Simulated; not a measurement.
# CH₄BOSb: one molecule under many settings

How do the results and run time of CH₄BOSb respond when the settings are drawn wide?

Computed with an electronic-structure code, Gaussian basis. Level: the settings change from run to run.

## Step 1: The molecule

An earlier PBE0-D4 in a triple-zeta def2 set relaxation fixed the geometry. Sb takes a core potential in def2 sets; no spin-orbit term is included.

8 atoms, charge 0, spin multiplicity 1.

Atoms are counted from 1 here; the program's logs count them from 0.

Bond lengths: B1–C2 1.559 Å, B1–Sb4 2.245 Å, B1–H5 1.190 Å, C2–O3 1.431 Å, C2–H6 1.106 Å, C2–H7 1.103 Å, O3–Sb4 2.012 Å, Sb4–H8 1.728 Å. Angles: C2–B1–Sb4 86.2°, C2–B1–H5 131.7°, Sb4–B1–H5 142.0°, B1–C2–O3 106.4°, B1–C2–H6 109.8°, B1–C2–H7 114.1°, O3–C2–H6 110.6°, O3–C2–H7 111.0°, H6–C2–H7 104.9°, C2–O3–Sb4 99.1°, B1–Sb4–O3 68.2°, B1–Sb4–H8 85.4°, O3–Sb4–H8 94.9°.

Geometry (Å):

```xyz
8
charge 0, multiplicity 1
B    -0.37087    0.58953   -0.70993
C     0.70724    0.35736    0.39183
O     0.89669   -1.05783    0.48004
Sb   -0.47973   -1.64776   -0.86349
H    -0.86137    1.58502   -1.14080
H     0.35093    0.76330    1.35676
H     1.66323    0.87319    0.20294
H    -1.81401   -1.51991    0.22686
```

## Step 2: RPBE/def2-TZVPP

Set apart from the defaults: atoms shaken by 0.08 Å, D4 dispersion.

Input file in.yaml:

```yaml
crystal:
  periodic: [false, false, false]
  atoms:
    - {symbol: B, position_ang: [-0.366866, 0.766635, -0.613714]}
    - {symbol: C, position_ang: [0.672421, 0.419479, 0.342556]}
    - {symbol: O, position_ang: [0.831896, -1.145348, 0.303086]}
    - {symbol: Sb, position_ang: [-0.490726, -1.517936, -0.725519]}
    - {symbol: H, position_ang: [-0.913159, 1.712176, -1.005832]}
    - {symbol: H, position_ang: [0.449956, 0.668414, 1.467850]}
    - {symbol: H, position_ang: [1.739343, 0.741215, 0.244972]}
    - {symbol: H, position_ang: [-1.698379, -1.369543, 0.154762]}
basis:
  gaussian: {orbitals: def2-TZVPP}
hamiltonian: {xc: {name: RPBE}, dispersion: d4}
```

Command:

```sh
dft run in.yaml --threads 2 --pin off --events-out ev --progress --plain --max-ram 4352MiB
```

What it wrote:

```text
Functional definition: RPBE
  name "RPBE"
  cite "Hammer, Hansen & Nørskov, Phys. Rev. B 59, 7413 (1999) doi:10.1103/PhysRevB.59.7413"
  cite "Perdew, Burke & Ernzerhof, Phys. Rev. Lett. 77, 3865 (1996) doi:10.1103/PhysRevLett.77.3865"
  parameter kappa = 0.804
  parameter beta = 0.06672455060314922
  exchange = rpbe_x(kappa = kappa, mu = beta*pi^2/3)
  correlation = pbe_c(beta = beta)
1119 factors; their error is unknown
mean field evaluation 1: about -10350.5741 eV, gradient 7.3e1 eV
mean field evaluation 2: about -10257.7748 eV, gradient 2.1e2 eV
mean field evaluation 4: about -10358.8900 eV, gradient 4.1e1 eV
mean field evaluation 8: about -10362.4620 eV, gradient 2.1e-1 eV
mean field evaluation 16: about -10362.4389 eV, gradient 3.4e-4 eV
mean field -10362.43889832 eV, -380.8126055998 hartree, gradient 5.9e-5 eV, S^2 0.000000; 0 other end points of the search recorded, 0 dependent functions left out
reference -10362.43894213 eV, -380.8126072101 hartree; 23, 23 occupied and 176, 176 virtual orbitals, 1119 factors
Total energy: -10363.12657360 eV, -380.8378772005 hartree
```

Wall time 2.3 s (2 threads of Arm Neoverse V2, shared host).

## Step 3: B97M-V/def2-mTZVP

Options: a grid of angular degree 47.

Input file in.yaml:

```yaml
crystal:
  periodic: [false, false, false]
  atoms:
    - {symbol: B, position_ang: [-0.370871, 0.589527, -0.709934]}
    - {symbol: C, position_ang: [0.707238, 0.357363, 0.391829]}
    - {symbol: O, position_ang: [0.896688, -1.057832, 0.480038]}
    - {symbol: Sb, position_ang: [-0.479731, -1.647756, -0.863491]}
    - {symbol: H, position_ang: [-0.861370, 1.585020, -1.140804]}
    - {symbol: H, position_ang: [0.350926, 0.763298, 1.356758]}
    - {symbol: H, position_ang: [1.663230, 0.873194, 0.202944]}
    - {symbol: H, position_ang: [-1.814009, -1.519915, 0.226862]}
basis:
  gaussian: {orbitals: def2-mTZVP, final_grid: {core_spheres: 20, valence_spheres: 16, degree: 47}}
hamiltonian: {xc: {name: B97M-V}}
```

Same command.

What it wrote, cut to the lines that bear on the results:

```text
Functional definition: B97M-V
  name "B97M-V"
  cite "Mardirossian & Head-Gordon, J. Chem. Phys. 142, 074111 (2015) doi:10.1063/1.4907719"
  cite "Becke, J. Chem. Phys. 107, 8554 (1997) doi:10.1063/1.475007"
  cite "Vydrov & Van Voorhis, J. Chem. Phys. 133, 244103 (2010) doi:10.1063/1.3521275"
  # Of w^i u^j: cxij and so on, Table III.
[...]
  gx(w, u) = cx00 + cx01*u + cx02*u^2 + (cx10 + cx11*u)*w
  gss(w, u) = css00 + css02*u^2 + css10*w + (css32*w^3 + css42*w^4)*u^2
  gos(w, u) = cos00 + cos01*u + cos03*u^3 + cos10*w + cos32*w^3*u^2
[...]
      + integral(e_c_pw_mod_opposite_spin*gos(b97_w_opposite, b97_u_opposite)) + vv10(b, c)
1058 factors; their error is unknown
[...]
mean field -10362.30557335 eV, -380.8077059976 hartree, gradient 1.4e-5 eV, S^2 0.000000; 0 other end points of the search recorded, 0 dependent functions left out
reference -10362.30563697 eV, -380.8077083357 hartree; 23, 23 occupied and 87, 87 virtual orbitals, 1058 factors
Total energy: -10362.30563697 eV, -380.8077083357 hartree
```

Wall time 5.5 s (2 threads of Arm Neoverse V2, shared host).

## Step 4: HF/STO-3G

This run has atoms shaken by 0.08 Å, a point charge of 2.00 e beside it.

Input file in.yaml:

```yaml
crystal:
  periodic: [false, false, false]
  atoms:
    - {symbol: B, position_ang: [-0.289134, 0.673614, -0.752834]}
    - {symbol: C, position_ang: [0.688932, 0.277772, 0.380615]}
    - {symbol: O, position_ang: [0.832275, -0.924553, 0.495462]}
    - {symbol: Sb, position_ang: [-0.380459, -1.576354, -0.918722]}
    - {symbol: H, position_ang: [-0.748846, 1.651642, -1.122734]}
    - {symbol: H, position_ang: [0.305263, 0.573500, 1.453265]}
    - {symbol: H, position_ang: [1.764651, 0.787074, 0.192710]}
    - {symbol: H, position_ang: [-1.816161, -1.602405, 0.130595]}
basis:
  gaussian: {orbitals: STO-3G, point_charges: [{charge: 2.00, position_ang: [6.689, 0.383, 0.700]}]}
hamiltonian: {xc: {name: HF}}
```

The command is unchanged.

What it wrote:

```text
Functional definition: HF
  name "HF"
  cite "Fock, Z. Phys. 61, 126 (1930) doi:10.1007/BF01340294"
  parent pbe
  exchange = exact_x
  correlation = 0
547 factors; integrals over basis functions are off by at most 8.2e-5 eV
mean field evaluation 1: about -173856.3248 eV, gradient 2.3e1 eV
mean field evaluation 2: about -173856.4721 eV, gradient 2.3e1 eV
mean field evaluation 4: about -173858.4850 eV, gradient 1.8e0 eV
mean field evaluation 8: about -173858.5108 eV, gradient 5.3e-2 eV
mean field -173858.51080029 eV, -6389.1824263794 hartree, gradient 9.9e-6 eV, S^2 0.000000; 0 other end points of the search recorded, 0 dependent functions left out
reference -173858.51080029 eV, -6389.1824263794 hartree; 37, 37 occupied and 9, 9 virtual orbitals, 547 factors
Total energy: -173858.51080029 eV, -6389.1824263794 hartree
```

It took 0.3 s on 2 threads of Arm Neoverse V2, shared host.

## Step 5: BLYP/def2-TZVPP

This run has charge +1, multiplicity 2, restricted open-shell orbitals, D4 dispersion.

Input file in.yaml:

```yaml
crystal:
  periodic: [false, false, false]
  atoms:
    - {symbol: B, position_ang: [-0.370871, 0.589527, -0.709934]}
    - {symbol: C, position_ang: [0.707238, 0.357363, 0.391829]}
    - {symbol: O, position_ang: [0.896688, -1.057832, 0.480038]}
    - {symbol: Sb, position_ang: [-0.479731, -1.647756, -0.863491]}
    - {symbol: H, position_ang: [-0.861370, 1.585020, -1.140804]}
    - {symbol: H, position_ang: [0.350926, 0.763298, 1.356758]}
    - {symbol: H, position_ang: [1.663230, 0.873194, 0.202944]}
    - {symbol: H, position_ang: [-1.814009, -1.519915, 0.226862]}
basis:
  gaussian: {orbitals: def2-TZVPP}
total_charge: 1
magnetization: {spin_polarized: false, initial_magnetization: 1}
hamiltonian: {xc: {name: BLYP}, dispersion: d4}
output: {forces: true}
```

Same command.

What it wrote, cut to the lines that bear on the results:

```text
Functional definition: BLYP
  name "BLYP"
  cite "Becke, Phys. Rev. A 38, 3098 (1988) doi:10.1103/PhysRevA.38.3098"
  cite "Lee, Yang & Parr, Phys. Rev. B 37, 785 (1988) doi:10.1103/PhysRevB.37.785"
[...]
1119 factors; their error is unknown
[...]
mean field -10351.96638424 eV, -380.4277478058 hartree, gradient 1.3e-5 eV, S^2 0.750000; 8 other end points of the search recorded, 0 dependent functions left out
[...]
reference -10351.96671943 eV, -380.4277601241 hartree; 23, 22 occupied and 176, 177 virtual orbitals, 1119 factors
Total energy: -10352.31407629 eV, -380.4405252530 hartree
Atom 0 at    -0.370871     0.589527    -0.709934 Å, force    -0.260500     2.161336    -0.533255 eV/Å
Atom 1 at     0.707238     0.357363     0.391829 Å, force     0.458417    -0.445180    -0.417165 eV/Å
Atom 2 at     0.896688    -1.057832     0.480038 Å, force     0.840448    -0.650578     1.190459 eV/Å
Atom 3 at    -0.479731    -1.647756    -0.863491 Å, force    -0.447553    -0.284762    -0.308431 eV/Å
Atom 4 at    -0.861370     1.585020    -1.140804 Å, force    -0.114361    -0.322361    -0.030587 eV/Å
Atom 5 at     0.350926     0.763298     1.356758 Å, force    -0.443628    -0.022615     0.096181 eV/Å
Atom 6 at     1.663230     0.873194     0.202944 Å, force     0.109685     0.044281    -0.143858 eV/Å
Atom 7 at    -1.814009    -1.519915     0.226862 Å, force    -0.142507    -0.480120     0.146656 eV/Å
Dipole moment:    -0.169555     0.499672    -0.100409 e Å
```

Run time: 14 s. Hardware: 2 threads of Arm Neoverse V2, shared host; peak memory 0.36 GiB.

Largest force 2.241 eV/Å.

## Step 6: BHLYP/def2-TZVPD

This run has unrestricted orbitals, finite nuclei, D3(BJ) with three-body dispersion.

Changes to in.yaml since step 5:

```diff
@@ -12,6 +12,5 @@
 basis:
-  gaussian: {orbitals: def2-TZVPP}
-total_charge: 1
-magnetization: {spin_polarized: false, initial_magnetization: 1}
-hamiltonian: {xc: {name: BLYP}, dispersion: d4}
+  gaussian: {orbitals: def2-TZVPD, nuclear_model: gaussian}
+magnetization: {spin_polarized: true, initial_magnetization: 0}
+hamiltonian: {xc: {name: BHLYP}, dispersion: d3bjatm}
 output: {forces: true}
```

Launched as before.

What it wrote, cut to the lines that bear on the results:

```text
Functional definition: BHLYP
  name "BHLYP"
  cite "Becke, J. Chem. Phys. 98, 1372 (1993) doi:10.1063/1.464304"
  cite "Becke, Phys. Rev. A 38, 3098 (1988) doi:10.1103/PhysRevA.38.3098"
  cite "Lee, Yang & Parr, Phys. Rev. B 37, 785 (1988) doi:10.1103/PhysRevB.37.785"
[...]
1354 factors; their error is unknown
[...]
mean field -10359.19214135 eV, -380.6932894821 hartree, gradient 8.6e-5 eV, S^2 0.000000; 0 other end points of the search recorded, 0 dependent functions left out
[...]
reference -10359.19232357 eV, -380.6932961784 hartree; 23, 23 occupied and 183, 183 virtual orbitals, 1354 factors
Total energy: -10359.46473548 eV, -380.7033071315 hartree
Atom 0 at    -0.370871     0.589527    -0.709934 Å, force    -0.011136     0.171896    -0.138638 eV/Å
Atom 1 at     0.707238     0.357363     0.391829 Å, force     0.221787     0.230824     0.350985 eV/Å
Atom 2 at     0.896688    -1.057832     0.480038 Å, force    -0.272508     0.214699    -0.264076 eV/Å
Atom 3 at    -0.479731    -1.647756    -0.863491 Å, force    -0.023710     0.035091     0.261759 eV/Å
Atom 4 at    -0.861370     1.585020    -1.140804 Å, force     0.131593    -0.243619     0.126910 eV/Å
Atom 5 at     0.350926     0.763298     1.356758 Å, force     0.106544    -0.156815    -0.271672 eV/Å
Atom 6 at     1.663230     0.873194     0.202944 Å, force    -0.280973    -0.183430     0.028750 eV/Å
Atom 7 at    -1.814009    -1.519915     0.226862 Å, force     0.128402    -0.068645    -0.094019 eV/Å
Dipole moment:    -0.232264     0.228883    -0.284978 e Å
```

It took 9 s on 2 threads of Arm Neoverse V2, shared host; peak memory 0.62 GiB.

Largest force 0.475 eV/Å, dipole 2.08 D, ⟨S²⟩ 0.000.

## Step 7: CAM-B3LYP/def2-TZVP

Changes to in.yaml since step 6:

```diff
@@ -12,5 +12,4 @@
 basis:
-  gaussian: {orbitals: def2-TZVPD, nuclear_model: gaussian}
-magnetization: {spin_polarized: true, initial_magnetization: 0}
-hamiltonian: {xc: {name: BHLYP}, dispersion: d3bjatm}
+  gaussian: {orbitals: def2-TZVP}
+hamiltonian: {xc: {name: CAM-B3LYP}}
 output: {forces: true}
```

The command is unchanged.

What it wrote, cut to the lines that bear on the results:

```text
Functional definition: CAM-B3LYP
  name "CAM-B3LYP"
  cite "Yanai, Tew & Handy, Chem. Phys. Lett. 393, 51 (2004) doi:10.1016/j.cplett.2004.06.011"
  cite "Iikura, Tsuneda, Yanai & Hirao, J. Chem. Phys. 115, 3540 (2001) doi:10.1063/1.1383587"
  cite "Becke, Phys. Rev. A 38, 3098 (1988) doi:10.1103/PhysRevA.38.3098"
  cite "Lee, Yang & Parr, Phys. Rev. B 37, 785 (1988) doi:10.1103/PhysRevB.37.785"
  cite "Vosko, Wilk & Nusair, Can. J. Phys. 58, 1200 (1980) doi:10.1139/p80-159"
[...]
  # Exact exchange under (alpha + beta erf(omega r))/r, Becke's under what is left of 1/r.
[...]
1112 factors; their error is unknown
288 factors; integrals over basis functions are off by at most 1.6e-5 eV
[...]
mean field -10360.99672685 eV, -380.7596067758 hartree, gradient 1.6e-5 eV, S^2 0.000000; 0 other end points of the search recorded, 0 dependent functions left out
[...]
reference -10360.99685194 eV, -380.7596113728 hartree; 23, 23 occupied and 144, 144 virtual orbitals, 1112 factors
Total energy: -10360.99685194 eV, -380.7596113728 hartree
Atom 0 at    -0.370871     0.589527    -0.709934 Å, force     0.032144     0.012348    -0.046999 eV/Å
Atom 1 at     0.707238     0.357363     0.391829 Å, force     0.041666     0.290645     0.116899 eV/Å
Atom 2 at     0.896688    -1.057832     0.480038 Å, force    -0.062148    -0.059568    -0.088154 eV/Å
Atom 3 at    -0.479731    -1.647756    -0.863491 Å, force    -0.086960    -0.005993     0.070137 eV/Å
Atom 4 at    -0.861370     1.585020    -1.140804 Å, force     0.063536    -0.104208     0.065489 eV/Å
Atom 5 at     0.350926     0.763298     1.356758 Å, force     0.032639    -0.040666    -0.068767 eV/Å
Atom 6 at     1.663230     0.873194     0.202944 Å, force    -0.074931    -0.049730     0.003617 eV/Å
Atom 7 at    -1.814009    -1.519915     0.226862 Å, force     0.054054    -0.042827    -0.052222 eV/Å
Dipole moment:    -0.216359     0.221126    -0.267467 e Å
```

Wall time 3.8 s (2 threads of Arm Neoverse V2, shared host); peak memory 0.41 GiB.

Largest force 0.316 eV/Å, dipole 1.96 D.

## Step 8: B97M-V/def2-SVPD

Options: charge +1, multiplicity 2, restricted open-shell orbitals, finite nuclei.

Changes to in.yaml since step 7:

```diff
@@ -12,4 +12,6 @@
 basis:
-  gaussian: {orbitals: def2-TZVP}
-hamiltonian: {xc: {name: CAM-B3LYP}}
+  gaussian: {orbitals: def2-SVPD, nuclear_model: gaussian}
+total_charge: 1
+magnetization: {spin_polarized: false, initial_magnetization: 1}
+hamiltonian: {xc: {name: B97M-V}}
 output: {forces: true}
```

The command is unchanged.

What it wrote, cut to the lines that bear on the results:

```text
Functional definition: B97M-V
  name "B97M-V"
  cite "Mardirossian & Head-Gordon, J. Chem. Phys. 142, 074111 (2015) doi:10.1063/1.4907719"
  cite "Becke, J. Chem. Phys. 107, 8554 (1997) doi:10.1063/1.475007"
  cite "Vydrov & Van Voorhis, J. Chem. Phys. 133, 244103 (2010) doi:10.1063/1.3521275"
  # Of w^i u^j: cxij and so on, Table III.
[...]
  gx(w, u) = cx00 + cx01*u + cx02*u^2 + (cx10 + cx11*u)*w
  gss(w, u) = css00 + css02*u^2 + css10*w + (css32*w^3 + css42*w^4)*u^2
  gos(w, u) = cos00 + cos01*u + cos03*u^3 + cos10*w + cos32*w^3*u^2
[...]
      + integral(e_c_pw_mod_opposite_spin*gos(b97_w_opposite, b97_u_opposite)) + vv10(b, c)
1133 factors; their error is unknown
[...]
mean field -10349.24273792 eV, -380.3276556500 hartree, gradient 1.9e-5 eV, S^2 0.750000; 6 other end points of the search recorded, 0 dependent functions left out
[...]
reference -10349.24279789 eV, -380.3276578536 hartree; 23, 22 occupied and 104, 105 virtual orbitals, 1133 factors
Total energy: -10349.24279789 eV, -380.3276578536 hartree
Atom 0 at    -0.370871     0.589527    -0.709934 Å, force     0.014660     1.977486    -0.471153 eV/Å
Atom 1 at     0.707238     0.357363     0.391829 Å, force     0.352600    -1.254481    -0.363268 eV/Å
Atom 2 at     0.896688    -1.057832     0.480038 Å, force     0.632977    -0.007914     0.970562 eV/Å
Atom 3 at    -0.479731    -1.647756    -0.863491 Å, force    -0.338965     0.141437     0.072121 eV/Å
Atom 4 at    -0.861370     1.585020    -1.140804 Å, force    -0.185210    -0.247920    -0.077789 eV/Å
Atom 5 at     0.350926     0.763298     1.356758 Å, force    -0.416682    -0.070566     0.004512 eV/Å
Atom 6 at     1.663230     0.873194     0.202944 Å, force     0.006785     0.014157    -0.204285 eV/Å
Atom 7 at    -1.814009    -1.519915     0.226862 Å, force    -0.066164    -0.552200     0.069300 eV/Å
Dipole moment:    -0.207846     0.445972    -0.165238 e Å
```

Run time: 26 s. Hardware: 2 threads of Arm Neoverse V2, shared host; peak memory 0.41 GiB.

Largest force 2.033 eV/Å.

## Step 9: wB97X-V/def2-mTZVP

Changes to in.yaml since step 8:

```diff
@@ -12,6 +12,3 @@
 basis:
-  gaussian: {orbitals: def2-SVPD, nuclear_model: gaussian}
-total_charge: 1
-magnetization: {spin_polarized: false, initial_magnetization: 1}
-hamiltonian: {xc: {name: B97M-V}}
-output: {forces: true}
+  gaussian: {orbitals: def2-mTZVP}
+hamiltonian: {xc: {name: wB97X-V}}
```

The command is unchanged.

What it wrote, cut to the lines that bear on the results:

```text
Functional definition: wB97X-V
  name "wB97X-V"
  cite "Mardirossian & Head-Gordon, Phys. Chem. Chem. Phys. 16, 9904 (2014) doi:10.1039/C3CP54374A"
  cite "Becke, J. Chem. Phys. 107, 8554 (1997) doi:10.1063/1.475007"
  cite "Vydrov & Van Voorhis, J. Chem. Phys. 133, 244103 (2010) doi:10.1063/1.3521275"
[...]
      + integral(e_c_pw_opposite_spin*poly(b97_u_opposite, cos0, cos1)) + vv10(b, c)
1068 factors; their error is unknown
302 factors; integrals over basis functions are off by at most 8.8e-6 eV
[...]
mean field -10360.95581009 eV, -380.7581031128 hartree, gradient 3.6e-5 eV, S^2 0.000000; 0 other end points of the search recorded, 0 dependent functions left out
reference -10360.95580796 eV, -380.7581030345 hartree; 23, 23 occupied and 87, 87 virtual orbitals, 1068 factors
Total energy: -10360.95580796 eV, -380.7581030345 hartree
```

Wall time 6 s (2 threads of Arm Neoverse V2, shared host); peak memory 0.3 GiB.

## Step 10: The runs in one table

```csv
level,charge,multiplicity,geometry,functions,energy (eV),time
RPBE/def2-TZVPP,0,1,shaken,199,-10363.127,2.3 s
B97M-V/def2-mTZVP,0,1,relaxed,110,-10362.306,5.5 s
HF/STO-3G,0,1,"shaken, point charge",46,-173858.511,0.3 s
BLYP/def2-TZVPP,1,2,relaxed,199,-10352.314,14 s
BHLYP/def2-TZVPD,0,1,relaxed,206,-10359.465,9 s
CAM-B3LYP/def2-TZVP,0,1,relaxed,167,-10360.997,3.8 s
B97M-V/def2-SVPD,1,2,relaxed,127,-10349.243,26 s
wB97X-V/def2-mTZVP,0,1,relaxed,110,-10360.956,6 s
```

## Step 11: Results

| quantity | value |
| --- | --- |
| runs | 8 |
| quickest | HF/STO-3G, 0.3 s |
| slowest | B97M-V/def2-SVPD, 26 s |
| spread of total energies, same state and geometry | 2.8 eV |
| dipole, same state and geometry | 1.96 to 2.08 D |

**Reading.** Run time spans a factor of 87, from HF/STO-3G to B97M-V/def2-SVPD. The jobs differ in tasks and options as well as level. At the PBE0-D4/def2-TZVP geometry and in the same state, other levels leave forces up to 0.48 eV/Å (BHLYP/def2-TZVPD). The dipole changes by 6 % between the lowest and highest value.
